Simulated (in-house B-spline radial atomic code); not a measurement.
# Ca¹¹⁺: ionisation energy by several methods

Wanted: one ionisation energy, Ca¹¹⁺ to configuration [He] 2s2 2p4, up the ladder of functionals.

Program: in-house B-spline radial atomic code version 1. Level of theory: non-relativistic, several functionals, spin-polarised; spherical all-electron atom at the radial basis limit. These are calculated values, not measurements, unless marked.

## Step 1: What is computed

```
element       : calcium (Z = 20)
charge        : +11
electrons     : 9
configuration : [He] 2s2 2p5
nucleus       : point
```

The outer shells:

[He] 2s2 2p5
```
[He] core
2s [↑↓]
2p [↑↓][↑↓][↑ ]
```

Where spins are not typed, each open shell is filled with up spins first.

## Step 2: BP86

Settings, as recorded:

```ini
Z = 20
electrons = 9.0
configuration = [He] 2s2 2p5
hamiltonian = nr
method = b88,p86
spin_polarised = True
```

The program writes no log. Results of the run, from its result record (rounded, main fields):

```text
{
  "status": "converged",
  "scf [iteration, energy, orbital gradient]": [
    [1, -611.415690019, 1.24],
    [2, -618.707035543, 0.269],
    [3, -618.99832177, 0.106],
    [4, -619.045831364, 0.0416],
    [5, -619.054304054, 0.00917],
    [6, -619.054712956, 1.62e-05],
    [7, -619.054712957, 7.68e-07],
    [8, -619.054712957, 1.72e-08]
  ],
  "energy [hartree]": {"total": -619.054712957, "kinetic": 618.766921909, "nuclear": -1357.12669766, "coulomb": 147.127017085, "xc": -27.8219542917},
  "orbitals [hartree, bohr; first row names the columns]": [
    ["name", "occ", "eps", "<r>", "<r^2>", "<1/r>", "r_max", "density_at_nucleus", "spin_orbit_zeta"],
    ["1s up", 1.0, -156.61394, 0.077267, 0.0080125, 19.554, 0.050781, 2438.5, "-"],
    ["1s down", 1.0, -156.50875, 0.077219, 0.0080019, 19.564, 0.050765, 2440.7, "-"],
    ["2s up", 1.0, -25.738184, 0.35394, 0.14741, 4.1571, 0.2962, 218.13, "-"],
    ["2s down", 1.0, -25.556966, 0.35491, 0.14825, 4.1427, 0.29671, 216.41, "-"],
    ["2p up", 3.0, -23.183423, 0.31272, 0.11968, 4.0928, 0.24028, "-", 0.09705],
    ["2p down", 2.0, -22.970424, 0.31394, 0.12069, 4.0802, 0.24094, "-", 0.096444]
  ],
  "sum_r [bohr^k]": {"-1": 67.85633, "1": 2.429358, "2": 0.9121109},
  "density_at_nucleus [bohr^-3]": 5313.729,
  "spin_density_at_nucleus [bohr^-3]": -0.56909,
  "mass_velocity [hartree]": -11.62685,
  "darwin [hartree]": 8.889552,
  "ionisation_energy [hartree]": 24.1962572
}
```

Run time: 0.07 s. Hardware: 1 thread, shared host.

The run also solves the next ion with the same method; the record keeps the difference, ionisation_energy.

## Step 3: exchange-only LDA

Settings, as recorded:

```ini
Z = 20
electrons = 9.0
configuration = [He] 2s2 2p5
hamiltonian = nr
method = lda,
spin_polarised = True
```

Main fields:

```text
{
  "status": "converged",
  "scf [iteration, energy, orbital gradient]": [
    [1, -608.742745156, 1.25],
    [2, -615.882794659, 0.287],
    [3, -616.194373651, 0.112],
    [4, -616.244282404, 0.0438],
    [5, -616.252946879, 0.00993],
    [6, -616.25339801, 1.68e-05],
    [7, -616.25339801, 7.11e-07],
    [8, -616.25339801, 1.75e-08]
  ],
  "energy [hartree]": {"total": -616.25339801, "kinetic": 616.253397367, "nuclear": -1354.40161128, "coulomb": 146.862351811, "xc": -24.9675359067},
  "orbitals [hartree, bohr; first row names the columns]": [
    ["name", "occ", "eps", "<r>"],
    ["1s up", 1.0, -156.00666, 0.07746],
    ["1s down", 1.0, -155.87868, 0.077411],
    ["2s up", 1.0, -25.57516, 0.35504],
    ["2s down", 1.0, -25.379463, 0.35604],
    ["2p up", 3.0, -23.065957, 0.31316],
    ["2p down", 2.0, -22.837864, 0.31442]
  ],
  "sum_r [bohr^k]": {"-1": 67.72008, "1": 2.434257, "2": 0.9162493},
  "ionisation_energy [hartree]": 24.0562442
}
```

Run time: 0.06 s. Hardware: 1 thread, shared host.

## Step 4: AM05

Settings, as recorded:

```ini
Z = 20
electrons = 9.0
configuration = [He] 2s2 2p5
hamiltonian = nr
method = am05
spin_polarised = True
```

Main fields:

```text
{
  "status": "converged",
  "scf [iteration, energy, orbital gradient]": [
    [1, -609.880784814, 1.24],
    [2, -617.065224539, 0.276],
    [3, -617.358774297, 0.109],
    [4, -617.406445494, 0.0429],
    [5, -617.414901579, 0.00942],
    [6, -617.415315336, 1.38e-05],
    [7, -617.415315336, 8.33e-07],
    [8, -617.415315336, 1.91e-08]
  ],
  "energy [hartree]": {"total": -617.415315336, "kinetic": 616.824787332, "nuclear": -1355.04277286, "coulomb": 146.947848335, "xc": -26.1451781434},
  "orbitals [hartree, bohr; first row names the columns]": [
    ["name", "occ", "eps", "<r>"],
    ["1s up", 1.0, -156.15506, 0.077418],
    ["1s down", 1.0, -156.0409, 0.077364],
    ["2s up", 1.0, -25.675602, 0.35454],
    ["2s down", 1.0, -25.493927, 0.35551],
    ["2p up", 3.0, -23.149591, 0.31296],
    ["2p down", 2.0, -22.930893, 0.31425]
  ],
  "sum_r [bohr^k]": {"-1": 67.75214, "1": 2.432224, "2": 0.9142911},
  "ionisation_energy [hartree]": 24.1512158
}
```

Wall time 0.07 s (1 thread, shared host).

## Step 5: All methods side by side

| method | rung | total energy (hartree) | ΔSCF (eV) | −ε highest (eV) | ΔSCF less tabulated (eV) |
| --- | --- | --- | --- | --- | --- |
| exchange-only LDA | LDA | -616.2534 | 654.60 | 621.45 (2p down) | -3.60 |
| BP86 | GGA | -619.0547 | 658.41 | 625.06 (2p down) | +0.21 |
| AM05 | GGA | -617.4153 | 657.19 | 623.98 (2p down) | -1.01 |

The tabulated ionisation energy is 658.2 ± 0.9 eV (semi-empirical; NIST Atomic Spectra Database). BP86 comes nearest (+0.21 eV) and exchange-only LDA is farthest (-3.60 eV, 0.55 %). These runs lack relativity altogether, which can outweigh the gaps between the methods, so the nearest may be so by luck. Open shells are averaged (over orientations, and over spins where the run is restricted), while tables refer to the lowest levels. For the semilocal functionals minus the highest level recovers only 95 % of their own ΔSCF value, a mark of self-interaction.

Members of this set that are not shown: 4 used exact exchange with fractional occupations of an open shell, which is unsound here.

Cost against accuracy (CPU time on one thread of a shared host; * marks runs that also wrote radial tables):

| method | CPU time | miss (eV) |
| --- | --- | --- |
| exchange-only LDA | 0.06 s | -3.60 |
| BP86 | 0.07 s | +0.21 |
| AM05 | 0.07 s | -1.01 |
